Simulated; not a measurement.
# C₄H₁₀O₂Si: a spread of methods and bases, part 2 of 2

Gaussian basis; the settings change from run to run.

### 9 r2SCAN50/def2-SVP

This run has atoms shaken by 0.03 Å.

Input file in.yaml:

```yaml
crystal:
  periodic: [false, false, false]
  atoms:
    - {symbol: C, position_ang: [1.216530, 0.974199, 0.397694]}
    - {symbol: C, position_ang: [0.196091, -0.096915, 0.190805]}
    - {symbol: C, position_ang: [0.862038, -1.360045, -0.369563]}
    - {symbol: C, position_ang: [-0.551957, -0.361726, 1.502521]}
    - {symbol: O, position_ang: [-0.843419, 0.245367, -0.763503]}
    - {symbol: Si, position_ang: [-1.024229, 1.697159, -1.601922]}
    - {symbol: O, position_ang: [-2.381935, 1.254041, -2.409522]}
    - {symbol: H, position_ang: [2.004530, 0.632764, 1.106295]}
    - {symbol: H, position_ang: [1.782322, 1.220988, -0.557446]}
    - {symbol: H, position_ang: [0.773492, 1.906798, 0.730500]}
    - {symbol: H, position_ang: [0.034572, -2.173397, -0.477420]}
    - {symbol: H, position_ang: [1.511553, -1.804946, 0.364478]}
    - {symbol: H, position_ang: [1.319508, -1.216135, -1.317627]}
    - {symbol: H, position_ang: [-1.348461, -1.173627, 1.307999]}
    - {symbol: H, position_ang: [0.148327, -0.736350, 2.301929]}
    - {symbol: H, position_ang: [-1.020212, 0.541327, 1.863145]}
    - {symbol: H, position_ang: [-2.811472, 0.426232, -2.203203]}
basis:
  gaussian: {orbitals: def2-SVP}
hamiltonian: {xc: {name: r2SCAN50}}
output: {forces: true}
```

Command:

```bash
> dft run in.yaml --threads 2 --pin off --events-out ev --progress --plain --max-ram 32768MiB --backend cpu
```

The log of the run:

```text
Functional definition: r2SCAN50
  name "r2SCAN50"
  cite "Bursch, Neugebauer, Ehlert & Grimme, J. Chem. Phys. 156, 134105 (2022) doi:10.1063/5.0086040"
  cite "Furness, Kaplan, Ning, Perdew & Sun, J. Phys. Chem. Lett. 11, 8208 (2020) doi:10.1021/acs.jpclett.0c02405"
  cite "Furness, Kaplan, Ning, Perdew & Sun, J. Phys. Chem. Lett. 11, 9248 (2020) doi:10.1021/acs.jpclett.0c03077"
  parent r2scan
  parameter a = 0.5
  parameter k0 = 0.174
  parameter k1 = 0.065
  parameter a1 = 4.9479
  exchange = (1 - a)*r2scan_x(k0 = k0, k1 = k1, a1 = a1) + a*exact_x
  correlation = r2scan_c
1527 factors; integrals over basis functions are off by at most 1.3e-3 eV
mean field evaluation 1: about -16258.9736 eV, gradient 6.3e1 eV
mean field evaluation 2: about -16259.2353 eV, gradient 6.4e1 eV
mean field evaluation 4: about -16267.3159 eV, gradient 2.2e0 eV
mean field evaluation 8: about -16267.9717 eV, gradient 4.8e-1 eV
mean field evaluation 16: about -16267.9722 eV, gradient 2.7e-5 eV
mean field -16267.97222939 eV, -597.8369526023 hartree, gradient 2.8e-5 eV, S^2 0.000000; 0 other end points of the search recorded, 0 dependent functions left out
the calculation of the forces begins
reference -16267.97223663 eV, -597.8369528685 hartree; 32, 32 occupied and 120, 120 virtual orbitals, 1527 factors
Total energy: -16267.97223663 eV, -597.8369528685 hartree
Atom 0 at     1.216530     0.974199     0.397694 Å, force     1.743754     0.477261    -1.183573 eV/Å
Atom 1 at     0.196091    -0.096915     0.190805 Å, force    -1.145904    -0.885954    -0.570412 eV/Å
Atom 2 at     0.862038    -1.360045    -0.369563 Å, force    -3.190265    -1.554183     1.332174 eV/Å
Atom 3 at    -0.551957    -0.361726     1.502521 Å, force     0.131412    -2.267219    -0.195507 eV/Å
Atom 4 at    -0.843419     0.245367    -0.763503 Å, force     1.196721     0.788991     0.522088 eV/Å
Atom 5 at    -1.024229     1.697159    -1.601922 Å, force    -0.086821    -0.858352     0.247928 eV/Å
Atom 6 at    -2.381935     1.254041    -2.409522 Å, force    -0.276777     0.253318    -0.166435 eV/Å
Atom 7 at     2.004530     0.632764     1.106295 Å, force    -0.720940     0.276113    -0.267377 eV/Å
Atom 8 at     1.782322     1.220988    -0.557446 Å, force    -0.782041    -0.350125     1.007860 eV/Å
Atom 9 at     0.773492     1.906798     0.730500 Å, force    -0.038024     0.175391     0.306616 eV/Å
Atom 10 at     0.034572    -2.173397    -0.477420 Å, force     1.374585     1.550511    -0.123861 eV/Å
Atom 11 at     1.511553    -1.804946     0.364478 Å, force     0.785910     0.056895     0.185578 eV/Å
Atom 12 at     1.319508    -1.216135    -1.317627 Å, force     0.562736     0.269270    -0.799226 eV/Å
Atom 13 at    -1.348461    -1.173627     1.307999 Å, force     1.224605     1.418542     0.440869 eV/Å
Atom 14 at     0.148327    -0.736350     2.301929 Å, force    -0.694164     0.344666    -0.801612 eV/Å
Atom 15 at    -1.020212     0.541327     1.863145 Å, force    -0.273667     0.314157     0.050597 eV/Å
Atom 16 at    -2.811472     0.426232    -2.203203 Å, force     0.188881    -0.009283     0.014294 eV/Å
Dipole moment:     0.194455    -0.303855     0.341054 e Å
```

Run time: 8.5 s. Hardware: 2 threads of AMD EPYC 7R13, shared host.

Largest force 3.791 eV/Å, dipole 2.38 D.

### 10 B3LYP5/def2-TZVPP

Options: unrestricted orbitals, density fitting with def2-universal-jkfit, relativity set to scalar.

Input file in.yaml:

```yaml
crystal:
  periodic: [false, false, false]
  atoms:
    - {symbol: C, position_ang: [1.232995, 0.975811, 0.382623]}
    - {symbol: C, position_ang: [0.181190, -0.107908, 0.195404]}
    - {symbol: C, position_ang: [0.819236, -1.380561, -0.338600]}
    - {symbol: C, position_ang: [-0.541180, -0.378983, 1.505603]}
    - {symbol: O, position_ang: [-0.814696, 0.283481, -0.751602]}
    - {symbol: Si, position_ang: [-1.010457, 1.661003, -1.644669]}
    - {symbol: O, position_ang: [-2.393277, 1.253673, -2.442760]}
    - {symbol: H, position_ang: [1.978648, 0.648414, 1.110466]}
    - {symbol: H, position_ang: [1.746919, 1.193935, -0.556796]}
    - {symbol: H, position_ang: [0.784320, 1.902760, 0.748224]}
    - {symbol: H, position_ang: [0.056917, -2.144753, -0.501254]}
    - {symbol: H, position_ang: [1.556886, -1.768907, 0.367237]}
    - {symbol: H, position_ang: [1.320079, -1.185458, -1.289359]}
    - {symbol: H, position_ang: [-1.315672, -1.134275, 1.359731]}
    - {symbol: H, position_ang: [0.157036, -0.738036, 2.265021]}
    - {symbol: H, position_ang: [-1.014638, 0.533198, 1.875217]}
    - {symbol: H, position_ang: [-2.763203, 0.386202, -2.244187]}
basis:
  gaussian: {orbitals: def2-TZVPP, fitting: {mean_field: def2-universal-jkfit}}
magnetization: {spin_polarized: true, initial_magnetization: 0}
hamiltonian: {xc: {name: B3LYP5}, pseudopotentials: {relativity: scalar}}
output: {forces: true}
```

Command:

```bash
> dft run in.yaml --threads 2 --pin off --events-out ev --progress --plain --max-ram 32768MiB --backend cuda --devices 0, --max-vram 18GiB
```

The log of the run (excerpt; [...] marks lines left out):

```text
Functional definition: B3LYP5
  name "B3LYP5"
  cite "Stephens, Devlin, Chabalowski & Frisch, J. Phys. Chem. 98, 11623 (1994) doi:10.1021/j100096a001"
  cite "Becke, Phys. Rev. A 38, 3098 (1988) doi:10.1103/PhysRevA.38.3098"
  cite "Lee, Yang & Parr, Phys. Rev. B 37, 785 (1988) doi:10.1103/PhysRevB.37.785"
  cite "Vosko, Wilk & Nusair, Can. J. Phys. 58, 1200 (1980) doi:10.1139/p80-159"
[...]
762 factors; integrals over basis functions are off by at most 9.5e-1 eV
[...]
mean field -16301.94521974 eV, -599.0854369700 hartree, gradient 1.1e-5 eV, S^2 0.000000; 0 other end points of the search recorded, 0 dependent functions left out
[...]
reference -16301.94553978 eV, -599.0854487312 hartree; 32, 32 occupied and 336, 336 virtual orbitals, 762 factors
Total energy: -16301.94553978 eV, -599.0854487312 hartree
Relativity: scalar
[...]
Atom 7 at     1.978648     0.648414     1.110466 Å, force    -0.017676     0.034705    -0.031964 eV/Å
Atom 8 at     1.746919     1.193935    -0.556796 Å, force    -0.004968     0.001166     0.066024 eV/Å
Atom 9 at     0.784320     1.902760     0.748224 Å, force     0.051377    -0.040378    -0.010469 eV/Å
Atom 10 at     0.056917    -2.144753    -0.501254 Å, force     0.048938     0.016191    -0.001966 eV/Å
Atom 11 at     1.556886    -1.768907     0.367237 Å, force    -0.022000    -0.006207    -0.043311 eV/Å
Atom 12 at     1.320079    -1.185458    -1.289359 Å, force    -0.014169    -0.033844     0.036930 eV/Å
Atom 13 at    -1.315672    -1.134275     1.359731 Å, force     0.025656     0.033490     0.029558 eV/Å
Atom 14 at     0.157036    -0.738036     2.265021 Å, force    -0.046430     0.011675    -0.009981 eV/Å
Atom 15 at    -1.014638     0.533198     1.875217 Å, force     0.009391    -0.050811     0.005294 eV/Å
Atom 16 at    -2.763203     0.386202    -2.244187 Å, force    -0.055785    -0.033826    -0.022589 eV/Å
Dipole moment:     0.218026    -0.357883     0.355200 e Å
```

Wall time 13 s (1 × H100 (card shared with other runs) with 2 threads of AMD EPYC 7R13, shared host); peak host memory 0.89 GiB.

Largest force 0.298 eV/Å, dipole 2.64 D, ⟨S²⟩ 0.000.

### 11 All runs side by side

```
                 level  charge  multiplicity               geometry  functions  energy (eV)     time
        wB97X/def2-SVP       0             3                 shaken        152   -16248.457  1.7 min
     B2GP-PLYP/cc-pVDZ       0             1                relaxed        152   -16269.503      6 s
       RPBE/def2-TZVPD       1             2                relaxed        361   -16280.257     18 s
      CAM-B3LYP/6-31G*       0             1  relaxed, point charge        129   -16280.536    5.5 s
B2GP-PLYP/ANO-RCC-VTZP       0             1                 scaled        354   -16292.617     16 s
     CAM-B3LYP/cc-pVTZ       1             2                relaxed        354   -16276.054     13 s
     BLYP/ANO-RCC-VTZP       0             1                relaxed        354   -16307.822     14 s
     r2SCAN50/def2-SVP       0             1                 shaken        152   -16267.972    8.5 s
     B3LYP5/def2-TZVPP       0             1                relaxed        368   -16301.946     13 s
```

### 12 Results

What follows sums up all 2 parts.

```
                                         quantity                    value
                                             runs                        9
                                         quickest  CAM-B3LYP/6-31G*, 5.5 s
                                          slowest  wB97X/def2-SVP, 1.7 min
spread of total energies, same state and geometry                  38.3 eV
```

**Reading.** Run time spans a factor of 19, from CAM-B3LYP/6-31G* to wB97X/def2-SVP. The jobs differ in tasks and options as well as level. Total energies at one charge and spin differ by 38 eV between levels, so only differences within one level mean anything. Some of these runs are scalar-relativistic and others not, which shifts the totals of all-electron atoms past neon by eV; core potentials, where a basis has them, take the core out of the total altogether. At the PBE0-D4/def2-TZVP geometry and in the same state, runs without warnings or point charges leave forces up to 0.30 eV/Å (B3LYP5/def2-TZVPP), against 3.8 eV/Å where the atoms were moved.
